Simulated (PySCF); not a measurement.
**PhCH2CHFCH3: NMR shifts**

Aim: predict the NMR shifts of PhCH2CHFCH3 (`C[C@H](F)Cc1ccccc1`).

Computed with PySCF 2.14.0, with density-fitted response routines of our own, on a single molecule in the gas phase. Atoms count from 0, in the outputs and in this text.

### Step 1. The molecule as given

21 atoms, charge 0, multiplicity 1; geometry from: GFN2-xTB.

Bonds of the start (Å): C0–C1 1.52, C1–F2 1.39, C1–C3 1.53, C3–C4 1.50, C4–C5 1.39, C5–C6 1.38, C6–C7 1.38, C7–C8 1.38, C8–C9 1.38, C9–C4 1.39, C0–H10 1.09, C0–H11 1.09, C0–H12 1.09, C1–H13 1.10, C3–H14 1.09, C3–H15 1.09, C5–H16 1.08, C6–H17 1.08, C7–H18 1.08, C8–H19 1.08, C9–H20 1.08.

### Step 2. NMR shieldings: PBE0/pcSseg-1

What the job is given:

```
{"job": {"kind": "nmr", "xc": "PBE0", "basis": "pcSseg-1"}, "charge": 0, "multiplicity": 1}
C     -2.323178    -0.335174     0.957560
C     -2.001611     0.771500    -0.031754
F     -3.182280     1.200657    -0.619023
C     -1.044947     0.326017    -1.142525
C      0.327246     0.060707    -0.592979
C      0.775652    -1.236447    -0.381990
C      2.031943    -1.470571     0.149962
C      2.854972    -0.408591     0.481871
C      2.417585     0.888695     0.273734
C      1.163051     1.120333    -0.260234
H     -3.027653     0.024880     1.703489
H     -2.767853    -1.181361     0.438750
H     -1.411053    -0.655679     1.452586
H     -1.597064     1.649722     0.488678
H     -1.003563     1.121444    -1.890520
H     -1.449193    -0.569824    -1.617172
H      0.138849    -2.070870    -0.639493
H      2.368984    -2.485153     0.304689
H      3.834994    -0.590424     0.897510
H      3.056900     1.722247     0.525282
H      0.829298     2.134835    -0.426340
```

With the program's defaults for keys left out, this is: GIAO PBE0/pcSseg-1 NMR shielding, non-relativistic, gas phase.

Predict these results of the whole session: 13C shifts against TMS (PBE0/pcSseg-1, means over atoms taken as alike); 1H shifts against TMS (PBE0/pcSseg-1, means over atoms taken as alike); 19F shifts against CFCl3 (PBE0/pcSseg-1).

The runs gave:

| quantity | value |
| --- | --- |
| 13C shifts against TMS (PBE0/pcSseg-1, means over atoms taken as alike) | 143.6, 135.1, 134.5, 132.2, 96.1, 48.8, 21.5 ppm |
| 1H shifts against TMS (PBE0/pcSseg-1, means over atoms taken as alike) | 7.64, 7.55, 7.50, 4.78, 3.50, 2.62, 1.18 ppm |
| 19F shifts against CFCl3 (PBE0/pcSseg-1) | -195.1 ppm |
| measured, and computed on the same scale | F2 δ -170.8, -195.1 ppm |

In words: The one measured 19F shift is missed by -24.3 ppm (computed less measured, unscaled). Vibration, temperature and solvent are missing from the calculation, and it holds one conformer, so part of the miss against the measured shifts is not the functional's. NICS(1)zz of -29 ppm above the planar ring from C4 marks a diatropic (aromatic) ring current.

**Sources of the measured values.**

From G. Saielli, R. Bini, A. Bagno, Computational 19F NMR. 2. Organic compounds, RSC Adv. 2014, ESI (exp. from Berger-Braun-Kalinowski 1994 and Everett 1995): 19F shift of F2 against CFCl3 (phase not stated) -170.8 ppm.

Timing: the PBE0/pcSseg-1 NMR shielding run behind this (21 atoms in its input) took 47 s of wall time on one thread (processor not recorded).
